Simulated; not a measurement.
# NbAl6: one candidate of a structure search

Aim: relax a trial structure of NbAl6 and see where it ends.

Method: DFT PBE, scalar-relativistic, plane waves, PAW.

3 further runs of the same task are left out: 2 that didn't finish, 1 set aside as unsound or not needed.

### Step 1. The starting structure

The structure is cubic, space group Pm-3m (No. 221). The conventional cell has a = 4.752 Å, b = 4.752 Å, c = 4.752 Å, α = 90.00°, β = 90.00°, γ = 90.00°. Al (site symmetry 4mm) is surrounded by 5 Al at 1.89 to 2.02 Å. Around Nb (site symmetry m-3m) lie 24 Al at 3.49 Å.

Structure file:

```cif
data_structure
_symmetry_space_group_name_H-M 'P 1'
_symmetry_Int_Tables_number 1
_cell_length_a 4.7519
_cell_length_b 4.7519
_cell_length_c 4.7519
_cell_angle_alpha 90.000
_cell_angle_beta 90.000
_cell_angle_gamma 90.000
_cell_volume 107.30
loop_
_atom_site_label
_atom_site_type_symbol
_atom_site_fract_x
_atom_site_fract_y
_atom_site_fract_z
_atom_site_occupancy
Al1 Al 0.80113 0.50000 0.50000 1
Al2 Al 0.19887 0.50000 0.50000 1
Al3 Al 0.50000 0.50000 0.80113 1
Al4 Al 0.50000 0.50000 0.19887 1
Al5 Al 0.50000 0.19887 0.50000 1
Al6 Al 0.50000 0.80113 0.50000 1
Nb1 Nb 0.00000 0.00000 0.00000 1
```

Recipe of the guess: species swapped into a database cell of YB6 (Pm-3m, No. 221), with Nb on the Y sites and Al on the B sites. Its size is a rough estimate.

### Step 2. The guess as it stands, on a coarse mesh

The input, input.yaml:

```yaml
crystal:
  lattice:
    - [4.75191807, 0.0, 0.0]
    - [0.0, 4.75191807, 0.0]
    - [0.0, 0.0, 4.75191807]
  atoms:
    - { symbol: Al, position: [0.80113411, 0.5, 0.5] }
    - { symbol: Al, position: [0.19886589, 0.5, 0.5] }
    - { symbol: Al, position: [0.5, 0.5, 0.80113411] }
    - { symbol: Al, position: [0.5, 0.5, 0.19886589] }
    - { symbol: Al, position: [0.5, 0.19886589, 0.5] }
    - { symbol: Al, position: [0.5, 0.80113411, 0.5] }
    - { symbol: Nb, position: [0.0, 0.0, 0.0] }
basis:
  ecutwfc: 420
kpoints:
  mp_grid: { grid: [4, 4, 4] }
hamiltonian:
  xc: pbe
scf:
  occupations: { method: gaussian, width: 0.1 }
  lower_state_search: "off"
output:
  forces: true
  stress: true
  eigenvalues: true
```

Command:

```bash
> dft run input.yaml --threads 1 --pin off --max-ram 2048MiB --backend cpu --events-out ev --progress --plain --runs-dir out
```

What it wrote, cut to the lines that bear on the results:

```text
[...]
SCF converged after 8 iterations
Free energy (F): -7744.946987 eV
[...]
E sigma→0 (E₀):  -7744.927529 eV
Entropy (-TS):   -0.038915 eV (-5.559 meV/atom)
Fermi energy:    10.071118 eV
[...]
--- Forces (eV/Å), atoms counted from 1 ---
  atom   1  Al     7.22663732    -0.00000000     0.00000000
  atom   2  Al    -7.22663732     0.00000000     0.00000000
  atom   3  Al     0.00000000     0.00000000     7.22663732
  atom   4  Al     0.00000000     0.00000000    -7.22663732
  atom   5  Al    -0.00000000    -7.22663732     0.00000000
  atom   6  Al     0.00000000     7.22663732    -0.00000000
  atom   7  Nb    -0.00000000    -0.00000000     0.00000000
[...]
--- Stress (GPa, compression-positive) ---
      102.551839       0.000000       0.000000
        0.000000     102.551839       0.000000
        0.000000       0.000000     102.551839
  P = ⅓ Tr σ = 102.5518 GPa (1025.518 kbar)
--- Band table (eV; the first three rows and the last of 10) ---
  k-point 0: bands = ["-45.8539", "-21.8482", "-21.8482", "-21.8482", "-3.0714", "3.9405", "4.2353", "4.2353", "4.2353", "5.1334", "5.1334", "8.6924", "8.6924", "8.6924", "10.2314", "10.2314", "11.5613", "11.5613", "11.5613", "11.5684", "11.5684", "11.5684", "12.5465"]
[...]
```

Run time: 1.4 s. Hardware: 1 thread of Arm Neoverse V2, shared host; peak memory 0.32 GiB.

From the probe: pressure 102.6 GPa, largest force 7.23 eV/Å, gap on this mesh none (metal). A cheap, loose relaxation comes first.

### Step 3. Coarse relaxation

input.yaml: that of step 2 with these lines changed.

```diff
@@ -26 +26,6 @@
   eigenvalues: true
+relax:
+  adjacent_minimum: "off"
+  f_tol: 0.04
+  max_steps: 70
+  cell: { stress_tol: 0.4 }
```

Command:

```bash
> dft run input.yaml --threads 1 --pin off --max-ram 2048MiB --backend cpu --events-out ev --progress --plain --runs-dir out
```

What it wrote:

```text
Warning: RAYON_NUM_THREADS=1 ignored (pool sized by the plan → 1); use --threads N
Engine: dft, aarch64-unknown-linux-gnu
Pseudopotentials: kind: paw
Pseudopotential: Al, paw, valence charge 3, recommended cutoff 420 eV (normal), Al.paw
Pseudopotential: Nb, paw, valence charge 13, recommended cutoff 420 eV (normal), Nb.paw
Functional definition: PBE
  parameter kappa = 0.804
  parameter beta = 0.06672455060314922
  exchange = pbe_x(kappa = kappa, mu = beta*pi^2/3)
  correlation = pbe_c(beta = beta)
Crystal: 7 atoms, lattice volume = 107.302 Å³
Basis set: ecut = 420 eV, 2103 PW (Γ), exchange–correlation on 64×64×64 points (8 copies of the dense FFT grid, shifted against one another)
Bands: 23, of which v1, the nominal top of the filled ones, is band 16 counted from 1 (15 counted from 0)
Symmetry: 48 space group operations
Space group: Pm-3m (ITA 221), of the structure as read, at distance tolerance 4.8e-5 Å
k-points: 10 of 64
Non-local potential: Al, projectors of the file, l = 0: 2, l = 1: 2, l = 2: 1
Non-local potential: Nb, projectors of the file, l = 0: 3, l = 1: 2, l = 2: 2, l = 3: 1
PAW form: soft (Blöchl's): semilocal exchange-correlation on the pseudo side does not see the compensation charge
PAW one-centre angular grid: Al, 110 points (default); XC on 64 Gauss nodes
PAW one-centre angular grid: Nb, 590 points (default); XC on 64 Gauss nodes
Initial density: superposition of atomic densities (neutral atoms: chi_scale 0, normalization atom), corrected by the library's trained network
Initial wavefunctions: pseudopotential atomic-orbital guess
Functional: x = pbe(κ = 0.804, μ = 0.2195149727645171), c = pbe(β = 0.06672455060314922)
SCF iter   1: F=—  HF=-7745.112784 eV  |F-HF|=—  |Δ(HF+E_count)|=         —  Δρ=1.75e-2  dr2=9.68e-1  ethr=1.77e-3  ⟨swp⟩=7.9  Hψ=1432  notcnv=0
preconditioner: auto → Kerker (q_TF=auto, 2.218 Å⁻¹)  [metal: Δε(μ)=0.095 eV  Ē_g=6.117 eV  σ=0.100 eV  W_gap=0.45  n_scr=18 (ndim 8)  ℏωp=17.2 eV  f_vac=0.000  D(μ)=8.43/eV (n_scr^D=92)]
SCF iter   2: F=—  HF=-7744.985511 eV  |F-HF|=—  |Δ(HF+E_count)|=   1.27e-1  Δρ=9.41e-3  dr2=2.97e-1  ethr=1.77e-3  ⟨swp⟩=1.0  Hψ=310  notcnv=0  defer=1
SCF iter   3: F=—  HF=-7744.947044 eV  |F-HF|=—  |Δ(HF+E_count)|=   3.85e-2  Δρ=1.58e-3  dr2=2.56e-3  ethr=9.57e-4  ⟨swp⟩=2.8  Hψ=348  notcnv=0  defer=4
SCF iter   4: F=—  HF=-7744.947689 eV  |F-HF|=—  |Δ(HF+E_count)|=   6.46e-4  Δρ=6.01e-4  dr2=1.24e-3  ethr=8.26e-6  ⟨swp⟩=2.5  Hψ=336  notcnv=0  defer=4
SCF iter   5: F=—  HF=-7744.947643 eV  |F-HF|=—  |Δ(HF+E_count)|=   4.61e-5  Δρ=1.22e-4  dr2=3.84e-5  ethr=4.00e-6  ⟨swp⟩=1.0  Hψ=215  notcnv=0  defer=4
SCF iter   6: F=—  HF=-7744.946987 eV  |F-HF|=—  |Δ(HF+E_count)|=   6.56e-4  Δρ=4.61e-5  dr2=5.01e-6  ethr=1.24e-7  ⟨swp⟩=2.1  Hψ=312  notcnv=0  defer=13
SCF iter   7: F=—  HF=-7744.946987 eV  |F-HF|=—  |Δ(HF+E_count)|=   3.75e-8  Δρ=1.33e-5  dr2=4.76e-7  ethr=1.62e-8  ⟨swp⟩=1.0  Hψ=215  notcnv=0  defer=13
SCF iter   8: F=-7744.946987 eV  HF=-7744.946987 eV  |F-HF|=2.50e-8  |Δ(HF+E_count)|=   1.02e-8  Δρ=3.12e-6  dr2=2.98e-8  ethr=3.23e-10  ⟨swp⟩=9.7  Hψ=1027  notcnv=0
SCF 1 converged in 8 iterations: F = -7744.946987 eV  dr2 = 2.98e-8
relax step   1: F+E_penalty+E_count = -7744.94698714 eV  Δ(F+E_penalty+E_count) = +0.000e0 eV  max|allowed force component| = 7.227e0 eV/Å  Δτ_max = 0.0000 Å  P = +102.552 GPa  Ω = 107.302 Å³  (8 SCF iters, dr2 threshold 1.00e-7 eV, accepted)
Crystal: 7 atoms, lattice volume = 123.767 Å³
Basis set: ecut = 420 eV, 2469 PW (Γ), exchange–correlation on 64×64×64 points (8 copies of the dense FFT grid, shifted against one another)
Initial density: handed on by an earlier stage of this run
Initial wavefunctions: those handed on with the density
SCF iter   1: F=—  HF=-7755.399975 eV  |F-HF|=—  |Δ(HF+E_count)|=         —  Δρ=6.07e-2  dr2=1.73e1  ethr=3.10e-3  ⟨swp⟩=7.1  Hψ=1122  notcnv=0
preconditioner: auto → Kerker (q_TF=auto, 2.166 Å⁻¹)  [metal: Δε(μ)=0.036 eV  Ē_g=5.244 eV  σ=0.100 eV  W_gap=0.19  n_scr=18 (ndim 8)  ℏωp=16.0 eV  f_vac=0.000  D(μ)=8.41/eV (n_scr^D=80)]
SCF iter   2: F=—  HF=-7754.258298 eV  |F-HF|=—  |Δ(HF+E_count)|=    1.14e0  Δρ=2.99e-2  dr2=4.53e0  ethr=3.10e-3  ⟨swp⟩=2.0  Hψ=361  notcnv=0  defer=13
SCF iter   3: F=—  HF=-7753.890756 eV  |F-HF|=—  |Δ(HF+E_count)|=   3.68e-1  Δρ=6.48e-3  dr2=5.47e-2  ethr=3.10e-3  ⟨swp⟩=2.2  Hψ=362  notcnv=0  defer=13
SCF iter   4: F=—  HF=-7753.897614 eV  |F-HF|=—  |Δ(HF+E_count)|=   6.86e-3  Δρ=3.27e-3  dr2=5.41e-2  ethr=1.77e-4  ⟨swp⟩=2.4  Hψ=350  notcnv=0  defer=9
SCF iter   5: F=—  HF=-7753.895632 eV  |F-HF|=—  |Δ(HF+E_count)|=   1.98e-3  Δρ=8.12e-4  dr2=1.82e-3  ethr=1.74e-4  ⟨swp⟩=1.0  Hψ=221  notcnv=0  defer=9
SCF iter   6: F=—  HF=-7753.895587 eV  |F-HF|=—  |Δ(HF+E_count)|=   4.51e-5  Δρ=4.21e-4  dr2=3.60e-4  ethr=5.86e-6  ⟨swp⟩=1.0  Hψ=221  notcnv=0  defer=9
SCF iter   7: F=—  HF=-7753.895482 eV  |F-HF|=—  |Δ(HF+E_count)|=   1.05e-4  Δρ=1.24e-4  dr2=1.78e-5  ethr=1.16e-6  ⟨swp⟩=1.1  Hψ=229  notcnv=0  defer=9
SCF iter   8: F=—  HF=-7753.895485 eV  |F-HF|=—  |Δ(HF+E_count)|=   2.77e-6  Δρ=4.66e-5  dr2=7.21e-6  ethr=5.74e-8  ⟨swp⟩=2.3  Hψ=319  notcnv=0  defer=9
SCF iter   9: F=-7753.895485 eV  HF=-7753.895485 eV  |F-HF|=3.99e-7  |Δ(HF+E_count)|=   1.80e-7  Δρ=1.19e-5  dr2=5.14e-7  ethr=2.26e-9  ⟨swp⟩=7.6  Hψ=1007  notcnv=0
SCF 2 converged in 9 iterations: F = -7753.895485 eV  dr2 = 5.14e-7
relax step   2: F+E_penalty+E_count = -7753.89548451 eV  Δ(F+E_penalty+E_count) = -8.948e0 eV  max|allowed force component| = 1.183e0 eV/Å  Δτ_max = 0.0274 Å  P = +62.370 GPa  Ω = 123.767 Å³  energy of the carried Pulay correction = -6.071e-3 eV  (9 SCF iters, dr2 threshold 7.00e-7 eV, accepted)
Crystal: 7 atoms, lattice volume = 141.892 Å³
Basis set: ecut = 420 eV, 2777 PW (Γ), exchange–correlation on 64×64×64 points (8 copies of the dense FFT grid, shifted against one another)
SCF iter   1: F=—  HF=-7760.338541 eV  |F-HF|=—  |Δ(HF+E_count)|=         —  Δρ=5.20e-2  dr2=1.52e1  ethr=3.10e-3  ⟨swp⟩=6.8  Hψ=1076  notcnv=0
preconditioner: auto → Kerker (q_TF=auto, 2.117 Å⁻¹)  [metal: Δε(μ)=0.019 eV  Ē_g=4.858 eV  σ=0.100 eV  W_gap=0.10  n_scr=26 (ndim 8)  ℏωp=15.0 eV  f_vac=0.000  D(μ)=15.08/eV (n_scr^D=202)]
SCF iter   2: F=—  HF=-7759.564024 eV  |F-HF|=—  |Δ(HF+E_count)|=   7.75e-1  Δρ=2.41e-2  dr2=3.55e0  ethr=3.10e-3  ⟨swp⟩=2.0  Hψ=344  notcnv=0  defer=4
SCF iter   3: F=—  HF=-7759.382296 eV  |F-HF|=—  |Δ(HF+E_count)|=   1.82e-1  Δρ=7.04e-3  dr2=1.47e-1  ethr=3.10e-3  ⟨swp⟩=2.1  Hψ=253  notcnv=0  defer=5
SCF iter   4: F=—  HF=-7759.386319 eV  |F-HF|=—  |Δ(HF+E_count)|=   4.02e-3  Δρ=2.56e-3  dr2=3.56e-2  ethr=4.74e-4  ⟨swp⟩=2.0  Hψ=323  notcnv=0  defer=8
SCF iter   5: F=—  HF=-7759.385659 eV  |F-HF|=—  |Δ(HF+E_count)|=   6.59e-4  Δρ=7.82e-4  dr2=3.23e-3  ethr=1.15e-4  ⟨swp⟩=1.0  Hψ=222  notcnv=0  defer=8
SCF iter   6: F=—  HF=-7759.385644 eV  |F-HF|=—  |Δ(HF+E_count)|=   1.58e-5  Δρ=2.00e-4  dr2=2.11e-4  ethr=1.04e-5  ⟨swp⟩=1.0  Hψ=222  notcnv=0  defer=8
SCF iter   7: F=—  HF=-7759.385508 eV  |F-HF|=—  |Δ(HF+E_count)|=   1.36e-4  Δρ=5.36e-5  dr2=1.32e-5  ethr=6.80e-7  ⟨swp⟩=1.2  Hψ=226  notcnv=0  defer=8
SCF iter   8: F=-7759.385508 eV  HF=-7759.385508 eV  |F-HF|=4.81e-7  |Δ(HF+E_count)|=   3.32e-7  Δρ=1.18e-5  dr2=5.65e-7  ethr=2.26e-9  ⟨swp⟩=6.9  Hψ=1024  notcnv=0
SCF 3 converged in 8 iterations: F = -7759.385508 eV  dr2 = 5.65e-7
relax step   3: F+E_penalty+E_count = -7759.38550781 eV  Δ(F+E_penalty+E_count) = -5.490e0 eV  max|allowed force component| = 1.232e0 eV/Å  Δτ_max = 0.0092 Å  P = +37.957 GPa  Ω = 141.892 Å³  energy of the carried Pulay correction = -1.184e-2 eV  (8 SCF iters, dr2 threshold 7.00e-7 eV, accepted)
[... from here on, the SCF cycles and remarks between the steps are left out ...]
relax step   4: F+E_penalty+E_count = -7762.94139243 eV  Δ(F+E_penalty+E_count) = -3.556e0 eV  max|allowed force component| = 2.009e-1 eV/Å  Δτ_max = 0.0035 Å  P = +20.879 GPa  Ω = 161.661 Å³  energy of the carried Pulay correction = -1.725e-2 eV  (9 SCF iters, dr2 threshold 7.00e-7 eV, accepted)
relax step   5: F+E_penalty+E_count = -7764.89367217 eV  Δ(F+E_penalty+E_count) = -1.952e0 eV  max|allowed force component| = 4.359e-2 eV/Å  Δτ_max = 0.0034 Å  P = +9.643 GPa  Ω = 182.845 Å³  energy of the carried Pulay correction = -2.227e-2 eV  (8 SCF iters, dr2 threshold 7.00e-7 eV, accepted)
relax step   6: F+E_penalty+E_count = -7765.68420565 eV  Δ(F+E_penalty+E_count) = -7.905e-1 eV  max|allowed force component| = 4.379e-3 eV/Å  Δτ_max = 0.0044 Å  P = +1.965 GPa  Ω = 206.002 Å³  energy of the carried Pulay correction = -2.701e-2 eV  (8 SCF iters, dr2 threshold 7.00e-7 eV, accepted)
relax step   7: F+E_penalty+E_count = -7765.73031616 eV  Δ(F+E_penalty+E_count) = -4.611e-2 eV  max|allowed force component| = 1.264e-3 eV/Å  Δτ_max = 0.0013 Å  P = +0.273 GPa  Ω = 212.901 Å³  energy of the carried Pulay correction = -2.830e-2 eV  (7 SCF iters, dr2 threshold 7.00e-7 eV, accepted)
relax step   8: F+E_penalty+E_count = -7766.39571090 eV  Δ(F+E_penalty+E_count) = -6.654e-1 eV  max|allowed force component| = 2.011e-2 eV/Å  Δτ_max = 0.0000 Å  P = +2.457 GPa  Ω = 212.901 Å³  stress off target by 2.46e0 GPa  SCF on the basis re-selected at this cell (its energy is not comparable with the rows above)  (8 SCF iters)
relax step   9: F+E_penalty+E_count = -7766.48994931 eV  Δ(F+E_penalty+E_count) = -9.424e-2 eV  max|allowed force component| = 4.936e-4 eV/Å  Δτ_max = 0.0018 Å  P = +0.554 GPa  Ω = 223.446 Å³  energy of the carried Pulay correction = -2.297e-3 eV  (7 SCF iters, dr2 threshold 7.00e-7 eV, accepted)
relax step  10: F+E_penalty+E_count = -7766.49474699 eV  Δ(F+E_penalty+E_count) = -4.798e-3 eV  max|allowed force component| = 2.959e-2 eV/Å  Δτ_max = 0.0016 Å  P = -0.055 GPa  Ω = 227.475 Å³  energy of the carried Pulay correction = -3.472e-3 eV  (6 SCF iters, dr2 threshold 7.00e-7 eV, accepted)
Basis set: ecut = 420 eV, 4457 PW (Γ), exchange–correlation on 90×90×90 points (8 copies of the dense FFT grid, shifted against one another)
iter 1 solved again at ethr=7.01e-6 eV; its pass at ethr=3.10e-3 eV (dr2=2.17e-3 eV) is discarded
SCF iter   1: F=—  HF=-7766.497879 eV  |F-HF|=—  |Δ(HF+E_count)|=         —  Δρ=5.46e-5  dr2=3.96e-6  ethr=7.01e-6  ⟨swp⟩=2.5  Hψ=1726  notcnv=0
eigensolver tolerance schedule: the retry pair's looser diagonalisation over-reported the residual by 547.07 of it (diagonalisation noise at an unbounded share of the residual, at the tolerance the schedule requests for it); recorded, not acted on — ethr = c·dr2/N_el stays at c = 1.0e-1
preconditioner: auto → Kerker (q_TF=auto, 1.957 Å⁻¹)  [metal: Δε(μ)=0.030 eV  Ē_g=3.906 eV  σ=0.100 eV  W_gap=0.17  n_scr=26 (ndim 8)  ℏωp=11.8 eV  f_vac=0.000  D(μ)=24.95/eV (n_scr^D=340)]
SCF iter   2: F=—  HF=-7766.498137 eV  |F-HF|=—  |Δ(HF+E_count)|=   2.57e-4  Δρ=2.86e-5  dr2=6.81e-7  ethr=1.28e-8  ⟨swp⟩=2.3  Hψ=393  notcnv=0
SCF iter   3: F=—  HF=-7766.498148 eV  |F-HF|=—  |Δ(HF+E_count)|=   1.13e-5  Δρ=5.67e-6  dr2=3.10e-8  ethr=2.20e-9  ⟨swp⟩=2.0  Hψ=330  notcnv=0
SCF iter   4: F=—  HF=-7766.498148 eV  |F-HF|=—  |Δ(HF+E_count)|=   6.89e-8  Δρ=3.26e-6  dr2=1.11e-8  ethr=1.00e-10  ⟨swp⟩=2.5  Hψ=355  notcnv=0
iter 5 did not close the SCF: its close was put off for the readings that it lacked (scf_convergence_deferred on its scf_iter line)
SCF iter   5: F=-7766.498148 eV  HF=-7766.498148 eV  |F-HF|=8.91e-10  |Δ(HF+E_count)|=   7.79e-9  Δρ=7.54e-7  dr2=9.48e-10  ethr=3.57e-11  ⟨swp⟩=2.2  Hψ=328  notcnv=0
SCF iter   6: F=-7766.498148 eV  HF=-7766.498148 eV  |F-HF|=3.18e-11  |Δ(HF+E_count)|=   1.25e-9  Δρ=1.52e-7  dr2=9.23e-11  ethr=3.06e-12  ⟨swp⟩=2.0  Hψ=801  notcnv=0
SCF 11 converged in 6 iterations: F = -7766.498148 eV  dr2 = 9.23e-11
relax step  11: F+E_penalty+E_count = -7766.49814806 eV  Δ(F+E_penalty+E_count) = -3.401e-3 eV  max|allowed force component| = 3.038e-2 eV/Å  Δτ_max = 0.0000 Å  P = -0.057 GPa  Ω = 227.475 Å³  stress off target by 5.67e-2 GPa  SCF on the basis re-selected at this cell (its energy is not comparable with the rows above)  (6 SCF iters)
basis re-selected at this cell: Δ(F+E_penalty+E_count) = -3.401e-3 eV, ΔP = -0.001 GPa vs the last step (what re-selecting the basis moved, of the pressure what is left beyond the Pulay correction that the steps carried, after the strain that the cell walked since its last selection, with what the two solves' SCF thresholds leave and, on support functions, any second-order correction that the steps lacked; it is no measure of the basis error at this ecutwfc). The dense FFT grid was sized anew with the basis: this SCF ran on 45×45×45 points, the steps before it on 40×40×40, so part of this shift can come from that change (see relax.cell in the input reference). This SCF's stress stands 5.67e-2 GPa from its target on what of the cell is left free (relax.cell.stress_tol is 4.00e-1 GPa) and its largest allowed force component is 3.04e-2 eV/Å (relax.f_tol is 4.00e-2 eV/Å): within both
SCF converged after 6 iterations
Free energy (F): -7766.498148 eV
Harris-Foulkes:  -7766.498148 eV  (|F-HF|=3.18e-11)
Internal energy: -7766.373418 eV  (E = F + TS)
E sigma→0 (E₀):  -7766.435783 eV
Entropy (-TS):   -0.124730 eV (-17.819 meV/atom)
Fermi energy:    2.876147 eV
--- Per-component energies (eV) ---
  E_band       = -279.183274
  E_kinetic    = 510.856525
  E_local      = -1615.796614  (includes V_loc(G=0)·N_el)
  E_nonlocal   = 192.289329
  E_hartree    = 565.089807
  E_xc         = -397.752267
  E_vxc        = -364.704254  (∫ρ·V_xc dr)
  E_paw        = -5880.300217  (= ΣΔE_a)
  E_vpaw       = -132.007519  (= ΣTr[D̂ρ^β])
  E_aug_tail   = -0.000006  (compensation charges beyond the density's cutoff)
  E_ewald      = -1140.759974
  E_smearing   = -0.124730  (= −TS)
  E_closure    = 0.000000  (closes the sum)
  Σ components = -7766.498148   (vs F -7766.498148, Δ=0.00e0)
--- Forces (eV/Å), atoms counted from 1 ---
  atom   1  Al     0.03037919     0.00000000     0.00000000
  atom   2  Al    -0.03037919    -0.00000000    -0.00000000
  atom   3  Al     0.00000000    -0.00000000     0.03037919
  atom   4  Al    -0.00000000    -0.00000000    -0.03037919
  atom   5  Al     0.00000000    -0.03037919     0.00000000
  atom   6  Al    -0.00000000     0.03037919    -0.00000000
  atom   7  Nb    -0.00000000    -0.00000000     0.00000000
  max |Σ_I F_I| component: 1.04e-17 eV/Å
--- Stress (GPa, compression-positive) ---
       -0.056676      -0.000000       0.000000
       -0.000000      -0.056676      -0.000000
        0.000000      -0.000000      -0.056676
  P = ⅓ Tr σ = -0.0567 GPa (-0.567 kbar)
--- Band table (eV; the first three rows and the last of 10) ---
  k-point 0: bands = ["-53.0895", "-29.1207", "-29.1207", "-29.1207", "-5.8058", "-1.1289", "-1.1289", "-1.1289", "-1.0004", "-1.0004", "-0.2571", "2.5963", "2.5963", "2.5963", "2.8550", "2.8550", "3.3379", "3.6365", "3.6365", "3.6365", "4.6940", "4.6940", "4.6940"]
  k-point 1: bands = ["-53.0895", "-29.1207", "-29.1207", "-29.1207", "-5.7040", "-2.3823", "-1.0660", "-1.0660", "-0.9642", "-0.4376", "0.9972", "2.3604", "2.3604", "2.6637", "2.6953", "2.7966", "2.9319", "3.0550", "3.0550", "3.5084", "4.6680", "5.0808", "5.0808"]
  k-point 2: bands = ["-53.0895", "-29.1207", "-29.1207", "-29.1207", "-5.5835", "-2.9388", "-0.9967", "-0.9967", "-0.9261", "-0.3124", "2.0715", "2.0715", "2.0997", "2.4866", "2.7258", "2.8407", "2.8420", "2.8420", "3.1006", "3.3336", "4.6510", "4.8231", "5.4444"]
  k-point 9: bands = ["-53.0895", "-29.1207", "-29.1207", "-29.1207", "-5.0945", "-2.7192", "-2.7192", "-2.7192", "1.1085", "1.1085", "1.1085", "2.5557", "2.6884", "2.6884", "2.6884", "2.9614", "2.9614", "2.9813", "2.9813", "2.9813", "5.0592", "5.2747", "5.2747"]
--- Relaxed structure (9 steps of the walk, 9 accepted, 2 SCFs on fresh bases) ---
  F+E_penalty+E_count = -7766.49814806 eV   max|allowed force component| = 3.038e-2 eV/Å   (the final SCF, on the basis selected at the relaxed cell)
  cell:  # Å, volume = 227.4751 Å³
    - [6.104422996963685, -1.7333369499485126e-33, 8.088905766426389e-33]
    - [-7.800016274768305e-33, 6.104422996963685, -6.419766481290787e-34]
    - [7.318533788671496e-33, -5.13581318503263e-34, 6.104422996963685]
  atoms:
    - { symbol: Al, position: [0.8030568563692708, 0.5, 0.5] }
    - { symbol: Al, position: [0.1969431436307293, 0.5, 0.5] }
    - { symbol: Al, position: [0.5, 0.5, 0.8030568563692708] }
    - { symbol: Al, position: [0.5, 0.5, 0.1969431436307293] }
    - { symbol: Al, position: [0.5, 0.1969431436307293, 0.5] }
    - { symbol: Al, position: [0.5, 0.8030568563692708, 0.5] }
    - { symbol: Nb, position: [-6.192940250282853e-19, -4.367652597567909e-19, -1.6949099632353083e-19] }
```

Wall time 22 s (1 thread of Arm Neoverse V2, shared host); peak memory 0.42 GiB.

Relaxation path:

```
step  energy from step 1 (eV/cell)  largest force component (eV/Å)  pressure (GPa)  volume (Å³)
   1                        0.0000                          7.2266          102.55       107.30
   2                       -8.9485                          1.1830           62.37       123.77
   3                      -14.4385                          1.2318           37.96       141.89
   4                      -17.9944                          0.2009           20.88       161.66
   5                      -19.9467                          0.0436            9.64       182.85
   6                      -20.7372                          0.0044            1.96       206.00
   7                      -20.7833                          0.0013            0.27       212.90
   8                      -21.4487                          0.0201            2.46       212.90
   9                      -21.5430                          0.0005            0.55       223.45
  10                      -21.5478                          0.0296           -0.06       227.48
  11                      -21.5512                          0.0304           -0.06       227.48
```

Step 1 is the start. Steps 8, 11 each repeat the geometry before them on a plane-wave basis chosen anew, so the energy can jump there without any move.

|  | before | after | change |
| --- | --- | --- | --- |
| a (Å) | 4.752 | 6.104 | +28.5 % |
| b (Å) | 4.752 | 6.104 | +28.5 % |
| c (Å) | 4.752 | 6.104 | +28.5 % |
| volume (Å³/atom) | 15.33 | 32.50 | +112.0 % |
| shortest distance (Å) | 1.890 | 2.404 | +27.2 % |
| space group (0.01 Å) | Pm-3m | Pm-3m | same |

Forces and stress were held to the start's 48 operations: a distortion of lower symmetry was not tested.

[end of part 1 of 2]
